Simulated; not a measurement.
**InAg: energy over two strains**

How does the energy of InAg (Pm-3m, No. 221; 2 atoms in the cell) change over two coordinates at once? A grid of runs gives the map.

Program: an electronic-structure code. Level of theory: DFT LDA, scalar-relativistic, plane waves, PAW. These are calculated values, not measurements.

9 further runs of the same task are left out: 2 that didn't finish, 7 set aside as unsound or not needed.

## Step 1: The starting structure

It takes space group Pm-3m (No. 221, cubic). The conventional cell has a = 3.465 Å, b = 3.465 Å, c = 3.465 Å, α = 90.00°, β = 90.00°, γ = 90.00°. Around In (site symmetry m-3m) lie 8 Ag at 3.00 Å. Ag (site symmetry m-3m) has 8 In at 3.00 Å as nearest neighbours.

Coordinates:

```cif
data_structure
_symmetry_space_group_name_H-M 'P 1'
_symmetry_Int_Tables_number 1
_cell_length_a 3.4648
_cell_length_b 3.4648
_cell_length_c 3.4648
_cell_angle_alpha 90.000
_cell_angle_beta 90.000
_cell_angle_gamma 90.000
_cell_volume 41.59
loop_
_atom_site_label
_atom_site_type_symbol
_atom_site_fract_x
_atom_site_fract_y
_atom_site_fract_z
_atom_site_occupancy
In1 In 0.50000 0.50000 0.50000 1
Ag1 Ag 0.00000 0.00000 0.00000 1
```

Source of the structure: the Materials Project (structure only).

## Step 2: Probe: one point at the start

The input, input.yaml:

```yaml
crystal:
  lattice:
    - [3.46478866, 0.0, 0.0]
    - [0.0, 3.46478866, 0.0]
    - [0.0, 0.0, 3.46478866]
  atoms:
    - { symbol: In, position: [0.5, 0.5, 0.5] }
    - { symbol: Ag, position: [0.0, 0.0, 0.0] }
basis:
  ecutwfc: 420
kpoints:
  mp_grid: { grid: [6, 6, 6] }
hamiltonian:
  xc: lda
  pseudopotentials: { kind: paw }
scf:
  occupations: { method: gaussian, width: 0.1 }
output:
  forces: true
  stress: true
  eigenvalues: true
```

On the command line:

```bash
$ dft run input.yaml --threads 1 --pin off --max-ram 2048MiB --backend cpu --events-out ev --progress --plain --runs-dir out
```

Log, shortened:

```text
Warning: RAYON_NUM_THREADS=1 ignored (pool sized by the plan → 1); use --threads N
[...]
Pseudopotentials: kind: paw
Pseudopotential: In, paw, valence charge 13, recommended cutoff 420 eV (normal), In.paw
Pseudopotential: Ag, paw, valence charge 19, recommended cutoff 420 eV (normal), Ag.paw
Functional definition: SPW92
[...]
Crystal: 2 atoms, lattice volume = 41.594 Å³
Basis set: ecut = 420 eV, 799 PW (Γ)
Bands: 20, of which v1, the nominal top of the filled ones, is band 16 counted from 1 (15 counted from 0)
Symmetry: 48 space group operations
Space group: Pm-3m (ITA 221), of the structure as read, at distance tolerance 3.5e-5 Å
k-points: 20 of 216
[...]
SCF converged after 6 iterations
Free energy (F): -12915.210155 eV
[...]
E sigma→0 (E₀):  -12915.208498 eV
Entropy (-TS):   -0.003314 eV (-1.657 meV/atom)
Fermi energy:    13.497418 eV
[...]
--- Forces (eV/Å), atoms counted from 1 ---
  atom   1  In     0.00000000    -0.00000000    -0.00000000
  atom   2  Ag    -0.00000000     0.00000000     0.00000000
[...]
--- Stress (GPa, compression-positive) ---
       -5.041079       0.000000       0.000000
       -0.000000      -5.041079       0.000000
        0.000000      -0.000000      -5.041079
  P = ⅓ Tr σ = -5.0411 GPa (-50.411 kbar)
--- Band table (eV; the first three rows and the last of 20) ---
  k-point 0: bands = ["-78.7298", "-42.2727", "-42.2727", "-42.2727", "-1.1666", "-1.1666", "-0.9158", "-0.9158", "-0.9158", "4.0415", "8.2040", "8.2040", "9.0230", "9.0230", "9.0230", "16.6789", "16.6789", "16.6789", "19.5032", "22.0285"]
[...]
```

Wall time 2.1 s (1 thread of Arm Neoverse N1, shared host); peak memory 0.28 GiB.

From the probe: pressure -5.0 GPa, largest force 0.00 eV/Å, gap on this mesh none (metal). The gap decides the next run's mesh: 12×12×12 points.

## Step 3: Relaxing cell and atoms

input.yaml: that of step 2 with these lines changed.

```diff
@@ -11,3 +11,3 @@
 kpoints:
-  mp_grid: { grid: [6, 6, 6] }
+  mp_grid: { grid: [12, 12, 12] }
 hamiltonian:
@@ -21 +21,10 @@
   eigenvalues: true
+  write_density: true
+  write_potential: true
+  elf: true
+  volumetric_format: npy
+relax:
+  adjacent_minimum: "off"
+  f_tol: 0.005
+  max_steps: 80
+  cell: { stress_tol: 0.05 }
```

On the command line:

```bash
$ dft run input.yaml --threads 1 --pin off --max-ram 2048MiB --backend cpu --events-out ev --progress --plain --runs-dir out
```

Log:

```text
Warning: RAYON_NUM_THREADS=1 ignored (pool sized by the plan → 1); use --threads N
Engine: dft, aarch64-unknown-linux-gnu
Pseudopotentials: kind: paw
Pseudopotential: In, paw, valence charge 13, recommended cutoff 420 eV (normal), In.paw
Pseudopotential: Ag, paw, valence charge 19, recommended cutoff 420 eV (normal), Ag.paw
Functional definition: SPW92
  exchange = slater_x
  correlation = pw_c
Crystal: 2 atoms, lattice volume = 41.594 Å³
Basis set: ecut = 420 eV, 799 PW (Γ)
Bands: 20, of which v1, the nominal top of the filled ones, is band 16 counted from 1 (15 counted from 0)
Symmetry: 48 space group operations
Space group: Pm-3m (ITA 221), of the structure as read, at distance tolerance 3.5e-5 Å
k-points: 84 of 1728
Non-local potential: In, projectors of the file, l = 0: 2, l = 1: 2, l = 2: 2, l = 3: 2
Non-local potential: Ag, projectors of the file, l = 0: 3, l = 1: 2, l = 2: 2, l = 3: 1
PAW form: soft (Blöchl's): semilocal exchange-correlation on the pseudo side does not see the compensation charge
PAW frozen core: In, regenerated for the run's functional, and the local potential with it (the file was generated under x = pbe(κ = 0.804, μ = 0.2195149727645171), c = pbe(β = 0.06672455060314922))
PAW frozen core: Ag, regenerated for the run's functional, and the local potential with it (the file was generated under x = pbe(κ = 0.804, μ = 0.2195149727645171), c = pbe(β = 0.06672455060314922))
PAW one-centre angular grid: In, 590 points (default); XC on 64 Gauss nodes
PAW one-centre angular grid: Ag, 590 points (default); XC on 64 Gauss nodes
Initial density: superposition of atomic densities (neutral atoms: chi_scale 0, normalization atom), corrected by the library's trained network
Initial wavefunctions: pseudopotential atomic-orbital guess
Functional: x = slater, c = lda
SCF iter   1: F=—  HF=-12915.198372 eV  |F-HF|=—  |Δ(HF+E_count)|=         —  Δρ=1.04e-2  dr2=2.90e-2  ethr=1.77e-3  ⟨swp⟩=5.8  Hψ=7161  notcnv=0
preconditioner: auto → Kerker (q_TF=auto, 2.612 Å⁻¹)  [metal: Δε(μ)=0.036 eV  Ē_g=13.597 eV  σ=0.100 eV  W_gap=0.20  n_scr=18 (ndim 8)  ℏωp=28.2 eV  f_vac=0.000  D(μ)=0.65/eV (n_scr^D=0)]
SCF iter   2: F=—  HF=-12915.191159 eV  |F-HF|=—  |Δ(HF+E_count)|=   7.21e-3  Δρ=3.97e-3  dr2=2.67e-3  ethr=9.05e-5  ⟨swp⟩=2.7  Hψ=3493  notcnv=0
SCF iter   3: F=—  HF=-12915.190566 eV  |F-HF|=—  |Δ(HF+E_count)|=   5.93e-4  Δρ=1.40e-3  dr2=3.28e-4  ethr=8.35e-6  ⟨swp⟩=2.0  Hψ=2083  notcnv=0
SCF iter   4: F=—  HF=-12915.190533 eV  |F-HF|=—  |Δ(HF+E_count)|=   3.30e-5  Δρ=2.66e-4  dr2=2.63e-5  ethr=1.03e-6  ⟨swp⟩=2.1  Hψ=2542  notcnv=0
SCF iter   5: F=—  HF=-12915.190537 eV  |F-HF|=—  |Δ(HF+E_count)|=   4.25e-6  Δρ=7.52e-5  dr2=2.04e-6  ethr=8.21e-8  ⟨swp⟩=1.7  Hψ=1990  notcnv=0
SCF iter   6: F=-12915.190537 eV  HF=-12915.190537 eV  |F-HF|=3.85e-8  |Δ(HF+E_count)|=   1.45e-7  Δρ=1.67e-5  dr2=6.73e-8  ethr=3.13e-10  ⟨swp⟩=7.4  Hψ=10878  notcnv=0
SCF 1 converged in 6 iterations: F = -12915.190537 eV  dr2 = 6.73e-8
relax step   1: F+E_penalty+E_count = -12915.19053704 eV  Δ(F+E_penalty+E_count) = +0.000e0 eV  max|allowed force component| = 6.705e-30 eV/Å  Δτ_max = 0.0000 Å  P = -5.050 GPa  Ω = 41.594 Å³  (6 SCF iters, dr2 threshold 1.00e-7 eV, accepted)
Crystal: 2 atoms, lattice volume = 37.153 Å³
Basis set: ecut = 420 eV, 739 PW (Γ)
Initial density: handed on by an earlier stage of this run
Initial wavefunctions: those handed on with the density
iter 1 solved again at ethr=2.22e-4 eV; its pass at ethr=3.10e-3 eV (dr2=7.12e-2 eV) is discarded
SCF iter   1: F=—  HF=-12915.248974 eV  |F-HF|=—  |Δ(HF+E_count)|=         —  Δρ=1.20e-2  dr2=7.23e-2  ethr=2.22e-4  ⟨swp⟩=1.0  Hψ=9205  notcnv=0
preconditioner: auto → none  [metal: Δε(μ)=0.034 eV  Ē_g=14.333 eV  σ=0.100 eV  W_gap=0.19  n_scr=6 (ndim 8)  ℏωp=29.8 eV  f_vac=0.000  D(μ)=0.92/eV (n_scr^D=6)]
SCF iter   2: F=—  HF=-12915.238648 eV  |F-HF|=—  |Δ(HF+E_count)|=   1.03e-2  Δρ=1.03e-2  dr2=3.33e-2  ethr=2.22e-4  ⟨swp⟩=2.3  Hψ=3200  notcnv=0
SCF iter   3: F=—  HF=-12915.229362 eV  |F-HF|=—  |Δ(HF+E_count)|=   9.29e-3  Δρ=2.11e-3  dr2=8.32e-4  ethr=1.04e-4  ⟨swp⟩=2.0  Hψ=3033  notcnv=0  defer=11
SCF iter   4: F=—  HF=-12915.229093 eV  |F-HF|=—  |Δ(HF+E_count)|=   2.69e-4  Δρ=2.49e-4  dr2=1.57e-5  ethr=2.60e-6  ⟨swp⟩=2.6  Hψ=2572  notcnv=0  defer=11
SCF iter   5: F=—  HF=-12915.229074 eV  |F-HF|=—  |Δ(HF+E_count)|=   1.88e-5  Δρ=5.77e-5  dr2=4.11e-7  ethr=4.91e-8  ⟨swp⟩=2.0  Hψ=2531  notcnv=0  defer=11
SCF iter   6: F=-12915.229074 eV  HF=-12915.229074 eV  |F-HF|=1.86e-8  |Δ(HF+E_count)|=   1.40e-7  Δρ=1.08e-5  dr2=3.44e-8  ethr=6.25e-10  ⟨swp⟩=9.2  Hψ=11285  notcnv=0
SCF 2 converged in 6 iterations: F = -12915.229074 eV  dr2 = 3.44e-8
relax step   2: F+E_penalty+E_count = -12915.22907381 eV  Δ(F+E_penalty+E_count) = -3.854e-2 eV  max|allowed force component| = 9.466e-30 eV/Å  Δτ_max = 0.0000 Å  P = +3.342 GPa  Ω = 37.153 Å³  energy of the carried Pulay correction = +6.722e-4 eV  (6 SCF iters, dr2 threshold 2.00e-7 eV, accepted)
Crystal: 2 atoms, lattice volume = 38.803 Å³
Basis set: ecut = 420 eV, 751 PW (Γ)
iter 1 solved again at ethr=3.57e-5 eV; its pass at ethr=3.10e-3 eV (dr2=1.14e-2 eV) is discarded
SCF iter   1: F=—  HF=-12915.245819 eV  |F-HF|=—  |Δ(HF+E_count)|=         —  Δρ=4.66e-3  dr2=1.17e-2  ethr=3.57e-5  ⟨swp⟩=1.0  Hψ=9215  notcnv=0
preconditioner: auto → Kerker (q_TF=auto, 2.642 Å⁻¹)  [metal: Δε(μ)=0.042 eV  Ē_g=14.149 eV  σ=0.100 eV  W_gap=0.23  n_scr=18 (ndim 8)  ℏωp=29.2 eV  f_vac=0.000  D(μ)=0.83/eV (n_scr^D=6)]
SCF iter   2: F=—  HF=-12915.243018 eV  |F-HF|=—  |Δ(HF+E_count)|=   2.80e-3  Δρ=1.85e-3  dr2=1.51e-3  ethr=3.57e-5  ⟨swp⟩=2.0  Hψ=2035  notcnv=0
SCF iter   3: F=—  HF=-12915.242599 eV  |F-HF|=—  |Δ(HF+E_count)|=   4.20e-4  Δρ=8.68e-4  dr2=2.71e-4  ethr=4.73e-6  ⟨swp⟩=1.2  Hψ=1695  notcnv=0
SCF iter   4: F=—  HF=-12915.242532 eV  |F-HF|=—  |Δ(HF+E_count)|=   6.64e-5  Δρ=1.69e-4  dr2=6.97e-6  ethr=8.45e-7  ⟨swp⟩=2.1  Hψ=2245  notcnv=0
SCF iter   5: F=—  HF=-12915.242515 eV  |F-HF|=—  |Δ(HF+E_count)|=   1.69e-5  Δρ=3.86e-5  dr2=6.17e-7  ethr=2.18e-8  ⟨swp⟩=2.1  Hψ=2887  notcnv=0
SCF iter   6: F=-12915.242515 eV  HF=-12915.242515 eV  |F-HF|=4.03e-8  |Δ(HF+E_count)|=   9.80e-8  Δρ=1.22e-5  dr2=5.82e-8  ethr=6.25e-10  ⟨swp⟩=8.9  Hψ=11386  notcnv=0
SCF 3 converged in 6 iterations: F = -12915.242515 eV  dr2 = 5.82e-8
relax step   3: F+E_penalty+E_count = -12915.24251531 eV  Δ(F+E_penalty+E_count) = -1.344e-2 eV  max|allowed force component| = 5.193e-30 eV/Å  Δτ_max = 0.0000 Å  P = -0.508 GPa  Ω = 38.803 Å³  energy of the carried Pulay correction = +4.138e-4 eV  (6 SCF iters, dr2 threshold 2.00e-7 eV, accepted)
Crystal: 2 atoms, lattice volume = 38.576 Å³
iter 1 solved again at ethr=4.51e-7 eV; its pass at ethr=3.10e-3 eV (dr2=1.44e-4 eV) is discarded
SCF iter   1: F=—  HF=-12915.242995 eV  |F-HF|=—  |Δ(HF+E_count)|=         —  Δρ=6.17e-4  dr2=2.02e-4  ethr=4.51e-7  ⟨swp⟩=2.0  Hψ=8751  notcnv=0
preconditioner: auto → Kerker (q_TF=auto, 2.645 Å⁻¹)  [metal: Δε(μ)=0.021 eV  Ē_g=14.153 eV  σ=0.100 eV  W_gap=0.12  n_scr=18 (ndim 8)  ℏωp=29.3 eV  f_vac=0.000  D(μ)=0.87/eV (n_scr^D=6)]
SCF iter   2: F=—  HF=-12915.242947 eV  |F-HF|=—  |Δ(HF+E_count)|=   4.79e-5  Δρ=2.41e-4  dr2=2.42e-5  ethr=4.51e-7  ⟨swp⟩=2.0  Hψ=2143  notcnv=0
SCF iter   3: F=—  HF=-12915.242940 eV  |F-HF|=—  |Δ(HF+E_count)|=   6.79e-6  Δρ=1.13e-4  dr2=4.64e-6  ethr=7.57e-8  ⟨swp⟩=1.1  Hψ=1690  notcnv=0
SCF iter   4: F=-12915.242939 eV  HF=-12915.242939 eV  |F-HF|=5.38e-8  |Δ(HF+E_count)|=   1.18e-6  Δρ=2.39e-5  dr2=1.34e-7  ethr=6.25e-10  ⟨swp⟩=7.5  Hψ=11606  notcnv=0
SCF 4 converged in 4 iterations: F = -12915.242939 eV  dr2 = 1.34e-7
relax step   4: F+E_penalty+E_count = -12915.24293902 eV  Δ(F+E_penalty+E_count) = -4.237e-4 eV  max|allowed force component| = 4.470e-30 eV/Å  Δτ_max = 0.0000 Å  P = -0.039 GPa  Ω = 38.576 Å³  energy of the carried Pulay correction = +4.486e-4 eV  (4 SCF iters, dr2 threshold 2.00e-7 eV, accepted)
Initial wavefunctions: pseudopotential atomic-orbital guess (no wavefunctions were taken with the density)
iter 1 solved again at ethr=4.49e-9 eV; its pass at ethr=3.10e-3 eV (dr2=1.44e-6 eV) is discarded
SCF iter   1: F=—  HF=-12915.242445 eV  |F-HF|=—  |Δ(HF+E_count)|=         —  Δρ=1.10e-4  dr2=1.01e-6  ethr=4.49e-9  ⟨swp⟩=4.0  Hψ=12237  notcnv=0
preconditioner: auto → Kerker (q_TF=auto, 2.645 Å⁻¹)  [metal: Δε(μ)=0.020 eV  Ē_g=14.158 eV  σ=0.100 eV  W_gap=0.11  n_scr=18 (ndim 8)  ℏωp=29.3 eV  f_vac=0.000  D(μ)=0.86/eV (n_scr^D=6)]
SCF iter   2: F=—  HF=-12915.242445 eV  |F-HF|=—  |Δ(HF+E_count)|=   3.13e-7  Δρ=5.08e-5  dr2=2.03e-7  ethr=3.16e-9  ⟨swp⟩=2.0  Hψ=2847  notcnv=0
SCF iter   3: F=—  HF=-12915.242445 eV  |F-HF|=—  |Δ(HF+E_count)|=  4.17e-10  Δρ=1.65e-5  dr2=3.56e-8  ethr=6.35e-10  ⟨swp⟩=2.0  Hψ=2526  notcnv=0
SCF iter   4: F=—  HF=-12915.242445 eV  |F-HF|=—  |Δ(HF+E_count)|=   5.86e-9  Δρ=2.18e-6  dr2=1.71e-9  ethr=1.11e-10  ⟨swp⟩=2.0  Hψ=3010  notcnv=0
SCF iter   5: F=—  HF=-12915.242445 eV  |F-HF|=—  |Δ(HF+E_count)|=  3.24e-10  Δρ=9.49e-7  dr2=1.94e-10  ethr=5.35e-12  ⟨swp⟩=2.4  Hψ=2496  notcnv=0
SCF iter   6: F=-12915.242445 eV  HF=-12915.242445 eV  |F-HF|=3.64e-12  |Δ(HF+E_count)|=  5.46e-12  Δρ=1.63e-7  dr2=9.69e-12  ethr=1.00e-12  ⟨swp⟩=3.4  Hψ=7671  notcnv=0
SCF 5 converged in 6 iterations: F = -12915.242445 eV  dr2 = 9.69e-12
relax step   5: F+E_penalty+E_count = -12915.24244507 eV  Δ(F+E_penalty+E_count) = +4.940e-4 eV  max|allowed force component| = 4.010e-30 eV/Å  Δτ_max = 0.0000 Å  P = -0.037 GPa  Ω = 38.576 Å³  stress off target by 3.67e-2 GPa  SCF on the basis re-selected at this cell (its energy is not comparable with the rows above)  (6 SCF iters)
basis re-selected at this cell: Δ(F+E_penalty+E_count) = +4.940e-4 eV, ΔP = +0.003 GPa vs the last step (what re-selecting the basis moved, of the pressure what is left beyond the Pulay correction that the steps carried, after the strain that the cell walked since its last selection, with what the two solves' SCF thresholds leave and, on support functions, any second-order correction that the steps lacked; it is no measure of the basis error at this ecutwfc). This SCF's stress stands 3.67e-2 GPa from its target on what of the cell is left free (relax.cell.stress_tol is 5.00e-2 GPa) and its largest allowed force component is 4.01e-30 eV/Å (relax.f_tol is 5.00e-3 eV/Å): within both
SCF converged after 6 iterations
Free energy (F): -12915.242445 eV
Harris-Foulkes:  -12915.242445 eV  (|F-HF|=3.64e-12)
Internal energy: -12915.238124 eV  (E = F + TS)
E sigma→0 (E₀):  -12915.240285 eV
Entropy (-TS):   -0.004321 eV (-2.161 meV/atom)
Fermi energy:    15.084407 eV
--- Per-component energies (eV) ---
  E_band       = -257.519571
  E_kinetic    = 772.359017
  E_local      = -3392.317954  (includes V_loc(G=0)·N_el)
  E_nonlocal   = 455.917635
  E_hartree    = 1479.275797
  E_xc         = -398.586991
  E_vxc        = -337.409087  (∫ρ·V_xc dr)
  E_paw        = -7784.491892  (= ΣΔE_a)
  E_vpaw       = -714.621227  (= ΣTr[D̂ρ^β])
  E_aug_tail   = 0.000287  (compensation charges beyond the density's cutoff)
  E_ewald      = -4048.403367
  E_core_change = 1.009344  (= ΣΔE_core)
  E_smearing   = -0.004321  (= −TS)
  E_closure    = -0.000000  (closes the sum)
  Σ components = -12915.242445   (vs F -12915.242445, Δ=0.00e0)
--- Forces (eV/Å), atoms counted from 1 ---
  atom   1  In     0.00000000     0.00000000     0.00000000
  atom   2  Ag    -0.00000000     0.00000000     0.00000000
  max |Σ_I F_I| component: 8.81e-30 eV/Å
--- Stress (GPa, compression-positive) ---
       -0.036744      -0.000000       0.000000
       -0.000000      -0.036744      -0.000000
        0.000000      -0.000000      -0.036744
  P = ⅓ Tr σ = -0.0367 GPa (-0.367 kbar)
--- Band table (eV; the first three rows and the last of 84) ---
  k-point 0: bands = ["-77.5563", "-41.0983", "-41.0983", "-41.0983", "0.1233", "0.1233", "0.4379", "0.4379", "0.4379", "4.8913", "9.2929", "9.2929", "10.2362", "10.2362", "10.2362", "18.1940", "18.1940", "18.1940", "21.7406", "23.8437"]
  k-point 1: bands = ["-77.5563", "-41.0992", "-41.0983", "-41.0983", "0.1263", "0.1422", "0.4320", "0.4320", "0.4397", "4.9929", "9.2933", "9.3169", "10.1924", "10.1924", "10.2331", "17.3169", "18.3654", "18.3654", "22.1729", "23.8574"]
  k-point 2: bands = ["-77.5562", "-41.1014", "-41.0981", "-41.0981", "0.1345", "0.1937", "0.4160", "0.4160", "0.4446", "5.2966", "9.2942", "9.3758", "10.0775", "10.0775", "10.2245", "15.6982", "18.8614", "18.8614", "22.5553", "23.8984"]
  k-point 83: bands = ["-77.5549", "-41.1088", "-41.1088", "-41.1088", "0.2152", "0.2152", "0.2152", "0.6152", "0.6152", "8.7674", "8.7674", "8.7674", "10.6343", "10.6343", "13.9253", "17.4948", "17.4948", "17.4948", "17.6172", "17.6172"]
--- Relaxed structure (4 steps of the walk, 4 accepted, 1 SCFs on fresh bases) ---
  F+E_penalty+E_count = -12915.24244507 eV   max|allowed force component| = 4.010e-30 eV/Å   (the final SCF, on the basis selected at the relaxed cell)
  cell:  # Å, volume = 38.5765 Å³
    - [3.37889163161276, 3.402476235084116e-33, 1.4123486258839727e-33]
    - [1.6049416203226963e-33, 3.37889163161276, 7.703719777548943e-34]
    - [1.1555579666323415e-33, 7.703719777548943e-34, 3.37889163161276]
  atoms:
    - { symbol: In, position: [0.5, 0.5, 0.5] }
    - { symbol: Ag, position: [-1.1117156821836225e-34, -4.6321486757683185e-36, 2.779289205459201e-35] }
```

Run time: 37 s. Hardware: 1 thread of Arm Neoverse N1, shared host; peak memory 0.36 GiB.

The steps of the relaxation:

```csv
step,E - E(step 1) (eV/cell),largest force component (eV/Å),pressure (GPa),volume (Å³)
1,0.0000,0.0000,-5.05,41.59
2,-0.0385,0.0000,3.34,37.15
3,-0.0520,0.0000,-0.51,38.80
4,-0.0524,0.0000,-0.04,38.58
5,-0.0519,0.0000,-0.04,38.58
```

Step 1 is the start. Step 5 repeats the geometry before it on a plane-wave basis chosen anew for that cell, so its energy need not be comparable with the rows above.

|  | before | after | change |
| --- | --- | --- | --- |
| a (Å) | 3.465 | 3.379 | -2.5 % |
| b (Å) | 3.465 | 3.379 | -2.5 % |
| c (Å) | 3.465 | 3.379 | -2.5 % |
| volume (Å³/atom) | 20.80 | 19.29 | -7.3 % |
| shortest distance (Å) | 3.001 | 2.926 | -2.5 % |
| space group (0.01 Å) | Pm-3m | Pm-3m | same |

Forces and stress were held to the start's 48 operations: a distortion of lower symmetry was not tested.

Density in a lattice plane of the grid's cell (edges 3.38 and 3.38 Å, at 0.500 of the third edge), which holds In.

Values in e/Å³, 12 rows by 12 columns:
```
 0.13  0.13  0.13  0.13  0.15  0.16  0.17  0.16  0.15  0.13  0.13  0.13
 0.12  0.13  0.14  0.17  0.23  0.29  0.32  0.29  0.23  0.17  0.14  0.13
 0.12  0.13  0.17  0.28  0.51  0.86  1.06  0.86  0.51  0.28  0.17  0.13
 0.12  0.15  0.23  0.51  1.36  2.89  3.74  2.89  1.36  0.51  0.23  0.15
 0.13  0.16  0.29  0.86  2.89  6.55  8.62  6.55  2.89  0.86  0.29  0.16
 0.13  0.17  0.32  1.06  3.74  8.62 11.45  8.62  3.74  1.06  0.32  0.17
 0.13  0.16  0.29  0.86  2.89  6.55  8.62  6.55  2.89  0.86  0.29  0.16
 0.12  0.15  0.23  0.51  1.36  2.89  3.74  2.89  1.36  0.51  0.23  0.15
 0.12  0.13  0.17  0.28  0.51  0.86  1.06  0.86  0.51  0.28  0.17  0.13
 0.12  0.13  0.14  0.17  0.23  0.29  0.32  0.29  0.23  0.17  0.14  0.13
 0.13  0.13  0.13  0.13  0.15  0.16  0.17  0.16  0.15  0.13  0.13  0.13
 0.13  0.13  0.12  0.12  0.12  0.13  0.13  0.13  0.12  0.12  0.12  0.13
```
Columns run along the first of these edges and rows up along the second, over one cell in 12 and 12 even steps from the bottom left corner. Atoms in the plane (fractional): In at (0.50, 0.50).

ELF in the same plane.

Ten even steps from ' ' (0.00) to '@' (0.28):
```
++++****####%%%%%%%%%%%%%%%%%%%%%%%%%%####****++
******####%%%%%%%%%%%%%%%%%%%%%%%%%%%%%%####****
****####%%%%@@%%%%%%%%%%%%%%%%%%%%%%@@%%%%####**
######%%%%@@%%%%%%%%%%%%@@%%%%%%%%%%%%@@%%%%####
##%%%%%%@@%%%%%%@@@@@@@@@@@@@@@@@@%%%%%%@@%%%%%%
%%%%%%@@%%%%%%@@@@@@%%######%%@@@@@@%%%%%%@@%%%%
%%%%%%%%%%%%@@@@%%**==--::--==**%%@@@@%%%%%%%%%%
%%%%%%%%%%%%@@@@**--..      ..--**@@@@%%%%%%%%%%
%%%%%%%%%%@@@@%%++::          ::++%%@@@@%%%%%%%%
##%%%%%%%%@@@@%%==..          ..==%%@@@@%%%%%%%%
%%%%%%%%%%@@@@%%++::          ::++%%@@@@%%%%%%%%
%%%%%%%%%%%%@@@@**--..      ..--**@@@@%%%%%%%%%%
%%%%%%%%%%%%@@@@%%**==--::--==**%%@@@@%%%%%%%%%%
%%%%%%@@%%%%%%@@@@@@%%######%%@@@@@@%%%%%%@@%%%%
##%%%%%%@@%%%%%%@@@@@@@@@@@@@@@@@@%%%%%%@@%%%%%%
######%%%%@@%%%%%%%%%%%%@@%%%%%%%%%%%%@@%%%%####
****####%%%%@@%%%%%%%%%%%%%%%%%%%%%%@@%%%%####**
******####%%%%%%%%%%%%%%%%%%%%%%%%%%%%%%####****
++++****####%%%%%%%%%%%%%%%%%%%%%%%%%%####****++
++++******####%%%%%%%%######%%%%%%%%####******++
```
Columns run along the first of these edges and rows up along the second, over one cell in 24 and 20 even steps from the bottom left corner. Atoms in the plane (fractional): In at (0.50, 0.50).

Both are smooth fields of the valence electrons: close to the nuclei they are not physical.

(Continued in part 2 of 2.)
